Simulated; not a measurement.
# MnBe3P3: one candidate of a structure search, part 2 of 2

The task: take a trial cell of MnBe3P3 to zero force and stress.

DFT PBE, scalar-relativistic, plane waves, PAW.

### Step 4. Final relaxation

The end of the coarse run is made exact in the group found at a tolerance of 0.06 Å and reduced to its primitive cell.

input.yaml

```yaml
crystal:
  lattice:
    - [4.5336669468, 0.0, 0.0]
    - [0.0, 4.5336669468, 0.0]
    - [0.0, 0.0, 4.5336669468]
  atoms:
    - { symbol: Be, position: [0.0, 0.5, 0.5] }
    - { symbol: Be, position: [0.5, 0.5, 0.0] }
    - { symbol: Be, position: [0.5, 0.0, 0.5] }
    - { symbol: Mn, position: [0.5, 0.5, 0.5], spin: 3.24 }
    - { symbol: P, position: [0.0, 0.5, 0.0] }
    - { symbol: P, position: [0.5, 0.0, 0.0] }
    - { symbol: P, position: [0.0, 0.0, 0.5] }
basis:
  ecutwfc: 420
kpoints:
  mp_grid: { grid: [8, 8, 8] }
hamiltonian:
  xc: pbe
scf:
  occupations: { method: gaussian, width: 0.1 }
output:
  forces: true
  stress: true
  eigenvalues: true
  populations: true
magnetization:
  spin_polarized: true
relax:
  adjacent_minimum: "off"
  f_tol: 0.01
  max_steps: 80
  cell: { stress_tol: 0.05 }
```

Run with:

```
dft run input.yaml --threads 1 --pin off --max-ram 2048MiB --backend cpu --events-out ev --progress --plain --runs-dir out
```

The program printed:

```text
Warning: RAYON_NUM_THREADS=1 ignored (pool sized by the plan → 1); use --threads N
Engine: dft, aarch64-unknown-linux-gnu
Pseudopotentials: kind: paw
Pseudopotential: Be, paw, valence charge 2, recommended cutoff 420 eV (normal), Be.paw
Pseudopotential: Mn, paw, valence charge 15, recommended cutoff 420 eV (normal), Mn.paw
Pseudopotential: P, paw, valence charge 5, recommended cutoff 420 eV (normal), P.paw
Functional definition: PBE
  parameter kappa = 0.804
  parameter beta = 0.06672455060314922
  exchange = pbe_x(kappa = kappa, mu = beta*pi^2/3)
  correlation = pbe_c(beta = beta)
Crystal: 7 atoms, lattice volume = 93.186 Å³
Basis set: ecut = 420 eV, 1839 PW (Γ), exchange–correlation on 64×64×64 points (8 copies of the dense FFT grid, shifted against one another)
Bands: 27, of which v1, the nominal top of the filled ones, is band 18 counted from 1 (17 counted from 0)
Symmetry: 48 space group operations
Space group: Pm-3m (ITA 221), of the structure as read, at distance tolerance 4.5e-5 Å
Magnetic group: BNS 221.92 (UNI 1594), of the structure as read, at distance tolerance 4.5e-5 Å
k-points: 35 of 512
Non-local potential: Be, projectors of the file, l = 0: 2, l = 1: 2, l = 2: 1
Non-local potential: Mn, projectors of the file, l = 0: 3, l = 1: 2, l = 2: 3, l = 3: 1
Non-local potential: P, projectors of the file, l = 0: 2, l = 1: 2, l = 2: 2
PAW form: soft (Blöchl's): semilocal exchange-correlation on the pseudo side does not see the compensation charge
PAW one-centre angular grid: Be, 110 points (default); XC on 64 Gauss nodes
PAW one-centre angular grid: Mn, 590 points (default); XC on 64 Gauss nodes
PAW one-centre angular grid: P, 110 points (default); XC on 64 Gauss nodes
Initial density: superposition of atomic densities (chi_scale 0.1, normalization cell)
Starting moments: Σ|m| = 3.24 μB on 1 of 7 sites
Initial wavefunctions: pseudopotential atomic-orbital guess
Functional: x = pbe(κ = 0.804, μ = 0.2195149727645171), c = pbe(β = 0.06672455060314922)
SCF iter   1: F=—  HF=-6439.131409 eV  |F-HF|=—  |Δ(HF+E_count)|=         —  Δρ=2.36e-2 (↑1.80e-2 ↓2.36e-2)  dr2=2.63e0  dr2_m=1.05e-1  M=3.311 μB ∫|m|=3.413 μB  β_m=0.30  ethr=3.10e-3  ⟨swp⟩=8.5  Hψ=10601  notcnv=0
Mixer restart at iter 1: flushing history
preconditioner: auto → Kerker (q_TF=auto, 2.328 Å⁻¹)  [metal: Δε(μ)=0.002 eV  Ē_g=7.123 eV  σ=0.100 eV  W_gap=0.01  n_scr=18 (ndim 8)  ℏωp=20.4 eV  f_vac=0.000  D(μ)=4.78/eV (n_scr^D=32)]
spin=Collinear: Kerker preconditioning applied to the charge; magnetization (m = ρ↑ − ρ↓) channel mixes plain (no charge-response kernel on spin).
SCF iter   2: F=—  HF=-6439.126093 eV  |F-HF|=—  |Δ(HF+E_count)|=   5.32e-3  Δρ=1.75e-2 (↑1.55e-2 ↓1.75e-2)  dr2=1.69e0  dr2_m=6.56e-2  M=3.323 μB ∫|m|=3.438 μB  β_m=0.65  ethr=3.10e-3  ⟨swp⟩=1.7  Hψ=2618  notcnv=0  defer=53
SCF iter   3: F=—  HF=-6439.691291 eV  |F-HF|=—  |Δ(HF+E_count)|=   5.65e-1  Δρ=1.73e-2 (↑1.73e-2 ↓5.57e-3)  dr2=2.65e-1  dr2_m=3.51e-2  M=3.370 μB ∫|m|=3.471 μB  β_m=0.54  ethr=3.10e-3  ⟨swp⟩=3.0  Hψ=3792  notcnv=0  defer=180
SCF iter   4: F=—  HF=-6439.594670 eV  |F-HF|=—  |Δ(HF+E_count)|=         —  Δρ=4.74e-3 (↑2.33e-3 ↓4.74e-3)  dr2=6.49e-2  dr2_m=4.22e-3  M=3.369 μB ∫|m|=3.473 μB  β_m=0.54  ethr=7.36e-4  ⟨swp⟩=2.2  Hψ=4108  notcnv=0  defer=165
Mixer restart at iter 4: flushing history
SCF iter   5: F=—  HF=-6439.588133 eV  |F-HF|=—  |Δ(HF+E_count)|=   6.54e-3  Δρ=3.56e-3 (↑3.56e-3 ↓1.95e-3)  dr2=1.46e-2  dr2_m=3.58e-3  M=3.376 μB ∫|m|=3.471 μB  β_m=0.71  ethr=1.80e-4  ⟨swp⟩=2.0  Hψ=2587  notcnv=0  defer=165
SCF iter   6: F=—  HF=-6439.585944 eV  |F-HF|=—  |Δ(HF+E_count)|=   2.19e-3  Δρ=1.19e-3 (↑1.19e-3 ↓1.19e-3)  dr2=8.91e-3  dr2_m=4.76e-5  M=3.398 μB ∫|m|=3.487 μB  β_m=0.70  ethr=4.07e-5  ⟨swp⟩=2.0  Hψ=3479  notcnv=0  defer=165
SCF iter   7: F=—  HF=-6439.584564 eV  |F-HF|=—  |Δ(HF+E_count)|=   1.38e-3  Δρ=8.85e-4 (↑7.73e-4 ↓8.85e-4)  dr2=2.65e-3  dr2_m=2.64e-5  M=3.414 μB ∫|m|=3.496 μB  β_m=0.85  ethr=2.48e-5  ⟨swp⟩=2.0  Hψ=2458  notcnv=0  defer=165
SCF iter   8: F=—  HF=-6439.585067 eV  |F-HF|=—  |Δ(HF+E_count)|=   5.03e-4  Δρ=2.57e-4 (↑2.57e-4 ↓1.87e-4)  dr2=2.97e-4  dr2_m=3.57e-6  M=3.425 μB ∫|m|=3.505 μB  β_m=0.89  ethr=7.36e-6  ⟨swp⟩=2.0  Hψ=2579  notcnv=0  defer=162
SCF iter   9: F=—  HF=-6439.585065 eV  |F-HF|=—  |Δ(HF+E_count)|=   1.82e-6  Δρ=2.29e-4 (↑2.29e-4 ↓1.70e-4)  dr2=1.71e-4  dr2_m=1.45e-6  M=3.429 μB ∫|m|=3.508 μB  β_m=0.94  ethr=8.26e-7  ⟨swp⟩=1.0  Hψ=2002  notcnv=0  defer=158
SCF iter  10: F=—  HF=-6439.585052 eV  |F-HF|=—  |Δ(HF+E_count)|=   1.30e-5  Δρ=2.06e-5 (↑2.06e-5 ↓2.00e-5)  dr2=2.14e-6  dr2_m=6.19e-8  M=3.432 μB ∫|m|=3.509 μB  β_m=0.97  ethr=4.75e-7  ⟨swp⟩=1.9  Hψ=2168  notcnv=0  defer=158
SCF iter  11: F=—  HF=-6439.585058 eV  |F-HF|=—  |Δ(HF+E_count)|=   6.22e-6  Δρ=4.86e-6 (↑4.68e-6 ↓4.86e-6)  dr2=2.04e-8  dr2_m=1.64e-8  M=3.433 μB ∫|m|=3.510 μB  β_m=0.99  ethr=5.95e-9  ⟨swp⟩=2.1  Hψ=2707  notcnv=0  defer=158
SCF iter  12: F=-6439.585058 eV  HF=-6439.585058 eV  |F-HF|=4.48e-9  |Δ(HF+E_count)|=   3.26e-8  Δρ=1.86e-6 (↑1.44e-6 ↓1.86e-6)  dr2=7.71e-9  dr2_m=1.44e-9  M=3.433 μB ∫|m|=3.511 μB  ethr=5.67e-11  ⟨swp⟩=8.6  Hψ=9118  notcnv=0
SCF 1 converged in 12 iterations: F = -6439.585058 eV  dr2 = 7.71e-9
relax step   1: F+E_penalty+E_count = -6439.58505804 eV  Δ(F+E_penalty+E_count) = +0.000e0 eV  max|allowed force component| = 1.710e-29 eV/Å  Δτ_max = 0.0000 Å  P = -0.355 GPa  Ω = 93.186 Å³  (12 SCF iters, dr2 threshold 1.00e-7 eV, accepted)
[... 15 lines left out ...]
relax step   2: F+E_penalty+E_count = -6439.58549108 eV  Δ(F+E_penalty+E_count) = -4.330e-4 eV  max|allowed force component| = 8.851e-30 eV/Å  Δτ_max = 0.0000 Å  P = -0.136 GPa  Ω = 92.934 Å³  energy of the carried Pulay correction = +4.644e-5 eV  (7 SCF iters, dr2 threshold 3.16e-7 eV, accepted)
[... 13 lines left out ...]
relax step   3: F+E_penalty+E_count = -6439.58558593 eV  Δ(F+E_penalty+E_count) = -9.485e-5 eV  max|allowed force component| = 7.029e-30 eV/Å  Δτ_max = 0.0000 Å  P = +0.001 GPa  Ω = 92.778 Å³  energy of the carried Pulay correction = +7.521e-5 eV  (8 SCF iters, dr2 threshold 4.63e-8 eV, accepted)
[... 14 lines left out ...]
relax step   4: F+E_penalty+E_count = -6439.58552648 eV  Δ(F+E_penalty+E_count) = +5.944e-5 eV  max|allowed force component| = 1.072e-29 eV/Å  Δτ_max = 0.0000 Å  P = -0.000 GPa  Ω = 92.778 Å³  stress off target by 4.41e-4 GPa  SCF on the basis re-selected at this cell (its energy is not comparable with the rows above)  (8 SCF iters)
basis re-selected at this cell: Δ(F+E_penalty+E_count) = +5.944e-5 eV, ΔP = -0.001 GPa vs the last step (what re-selecting the basis moved, of the pressure what is left beyond the Pulay correction that the steps carried, after the strain that the cell walked since its last selection, with what the two solves' SCF thresholds leave and, on support functions, any second-order correction that the steps lacked; it is no measure of the basis error at this ecutwfc). This SCF's stress stands 4.41e-4 GPa from its target on what of the cell is left free (relax.cell.stress_tol is 5.00e-2 GPa) and its largest allowed force component is 1.07e-29 eV/Å (relax.f_tol is 1.00e-2 eV/Å): within both
SCF converged after 8 iterations
Magnetization: 3.4209 μB (19.7104 up, 16.2896 down)
Absolute magnetization: 3.4995 μB (∫|ρ↑−ρ↓|, with the PAW one-centre terms)
Spin contamination: 0.1937 ħ² per cell (⟨S²⟩ above its minimum at these occupations)
Per-site moments (μB) at R_I (Å): [(-0.008587038201772652, 0.933703635336647), (-0.008587038201772045, 0.933703635336647), (-0.008587038201772685, 0.933703635336647), (2.8533078107838574, 0.933703635336647), (0.04170414496498668, 0.933703635336647), (0.04170414496498637, 0.933703635336647), (0.04170414496498644, 0.933703635336647)]
Free energy (F): -6439.585526 eV
Harris-Foulkes:  -6439.585526 eV  (|F-HF|=1.55e-11)
Internal energy: -6439.563219 eV  (E = F + TS)
E sigma→0 (E₀):  -6439.574373 eV
Entropy (-TS):   -0.022307 eV (-3.187 meV/atom)
Fermi energy:    8.925241 eV
--- Per-component energies (eV) ---
  E_band       = -250.463251
  E_kinetic    = 572.490379
  E_local      = -2977.929915  (includes V_loc(G=0)·N_el)
  E_nonlocal   = 364.146318
  E_hartree    = 1254.752020
  E_xc         = -352.941228
  E_vxc        = -384.470936  (∫ρ·V_xc dr)
  E_paw        = -3191.803369  (= ΣΔE_a)
  E_vpaw       = -334.203427  (= ΣTr[D̂ρ^β])
  E_aug_tail   = -0.000002  (compensation charges beyond the density's cutoff)
  E_ewald      = -2108.277421
  E_smearing   = -0.022307  (= −TS)
  E_closure    = -0.000000  (closes the sum)
  Σ components = -6439.585526   (vs F -6439.585526, Δ=0.00e0)
--- Forces (eV/Å), atoms counted from 1 ---
  atom   1  Be     0.00000000     0.00000000     0.00000000
  atom   2  Be    -0.00000000    -0.00000000     0.00000000
  atom   3  Be     0.00000000    -0.00000000     0.00000000
  atom   4  Mn     0.00000000    -0.00000000     0.00000000
  atom   5  P     -0.00000000     0.00000000     0.00000000
  atom   6  P      0.00000000    -0.00000000    -0.00000000
  atom   7  P      0.00000000    -0.00000000    -0.00000000
  max |Σ_I F_I| component: 1.33e-29 eV/Å
--- Stress (GPa, compression-positive) ---
       -0.000441       0.000000       0.000000
        0.000000      -0.000441       0.000000
        0.000000       0.000000      -0.000441
  P = ⅓ Tr σ = -0.0004 GPa (-0.004 kbar)
--- Band table (eV; the first three rows and the last of 70) ---
  k-point 0 ↑: bands = ["-71.2042", "-40.0012", "-40.0012", "-40.0012", "-4.3665", "-0.3504", "-0.3504", "3.0607", "3.0607", "3.0607", "6.2578", "6.2578", "6.2578", "6.7213", "6.7213", "6.8130", "6.8130", "6.8130", "6.8355", "9.5744", "9.5744", "9.5744", "12.1927", "12.1927", "13.0400", "13.0400", "13.0400"]
[... 3 lines left out ...]
--- Relaxed structure (3 steps of the walk, 3 accepted, 1 SCFs on fresh bases) ---
  F+E_penalty+E_count = -6439.58552648 eV   max|allowed force component| = 1.072e-29 eV/Å   (the final SCF, on the basis selected at the relaxed cell)
  cell:  # Å, volume = 92.7781 Å³
    - [4.527047928904955, 1.604843662460128e-35, -4.012354050806741e-35]
    - [1.604843662460128e-35, 4.527047928904955, 0.0]
    - [-4.012354050806741e-35, 0.0, 4.527047928904955]
  atoms:
    - { symbol: Be, position: [-7.556193328005342e-38, 0.5, 0.5] }
    - { symbol: Be, position: [0.5, 0.5, -2.469344224395677e-39] }
    - { symbol: Be, position: [0.5, -1.9754753754660336e-39, 0.5] }
    - { symbol: Mn, position: [0.5, 0.5, 0.5] }
    - { symbol: P, position: [-7.21048513560792e-38, 0.5, -1.2840589969759265e-38] }
    - { symbol: P, position: [0.5, -1.1482450630779881e-38, -5.926426139516364e-39] }
    - { symbol: P, position: [-6.519068752140973e-38, -1.1112048982955969e-39, 0.5] }
--- Löwdin populations: 7 sites ---
  site symbol       q [e]    m [muB]
     0     Be      0.6939    -0.0016
     1     Be      0.6939    -0.0016
     2     Be      0.6939    -0.0016
     3     Mn     15.2692     3.2354
     4      P      5.7228     0.0755
     5      P      5.7228     0.0755
     6      P      5.7228     0.0755
  spilling = 0.041128 (of n_electrons = 36.000000)
```

Wall time 57 s (1 thread of Arm Neoverse V1, shared host); peak memory 0.46 GiB.

The steps of the relaxation:

| step | energy from step 1 (eV/cell) | largest force component (eV/Å) | pressure (GPa) | volume (Å³) |
| --- | --- | --- | --- | --- |
| 1 | 0.0000 | 0.0000 | -0.36 | 93.19 |
| 2 | -0.0004 | 0.0000 | -0.14 | 92.93 |
| 3 | -0.0005 | 0.0000 | 0.00 | 92.78 |
| 4 | -0.0005 | 0.0000 | 0.00 | 92.78 |

Step 1 is the start. Step 4 repeats the geometry before it on a plane-wave basis chosen anew for that cell, so its energy need not be comparable with the rows above.

|  | before | after | change |
| --- | --- | --- | --- |
| a (Å) | 4.534 | 4.527 | -0.1 % |
| b (Å) | 4.534 | 4.527 | -0.1 % |
| c (Å) | 4.534 | 4.527 | -0.1 % |
| volume (Å³/atom) | 13.31 | 13.25 | -0.4 % |
| shortest distance (Å) | 2.267 | 2.264 | -0.1 % |
| space group (0.01 Å) | Pm-3m | Pm-3m | same |

Forces and stress were held to the start's 48 operations: a distortion of lower symmetry was not tested.

By site:

| atom | moment in the atom's sphere (μB) | Löwdin electrons |
| --- | --- | --- |
| Be1 | -0.01 | 0.69 |
| Be2 | -0.01 | 0.69 |
| Be3 | -0.01 | 0.69 |
| Mn4 | 2.85 | 15.27 |
| P5 | 0.04 | 5.72 |
| P6 | 0.04 | 5.72 |
| P7 | 0.04 | 5.72 |

The Löwdin counts miss 1.48 of the 36 electrons, which the atomic orbitals do not span, so they are no charges.

### Step 5. Results

What follows sums up all 2 parts. Changes of volume or cell count from the first structure of part 1.

| quantity | value |
| --- | --- |
| symmetry at the end (tolerance 0.05 Å) | space group Pm-3m (No. 221) |
| conventional cell | a = 4.527 Å, b = 4.527 Å, c = 4.527 Å, α = 90.00°, β = 90.00°, γ = 90.00° |
| volume | 13.25 Å³/atom |
| energy over the elements, black P | +0.66 eV/atom |
| gap on the mesh | none (metal) |
| total moment | 3.42 μB/cell |

The space group Pm-3m (No. 221) is kept, and the volume per atom shrinks by 7.1 % from the first guess. The formation energy is positive, so the separate elements lie lower. No finished test with a distortion of lower symmetry is shown, so the end may be a saddle point. Other magnetic orders were not searched.
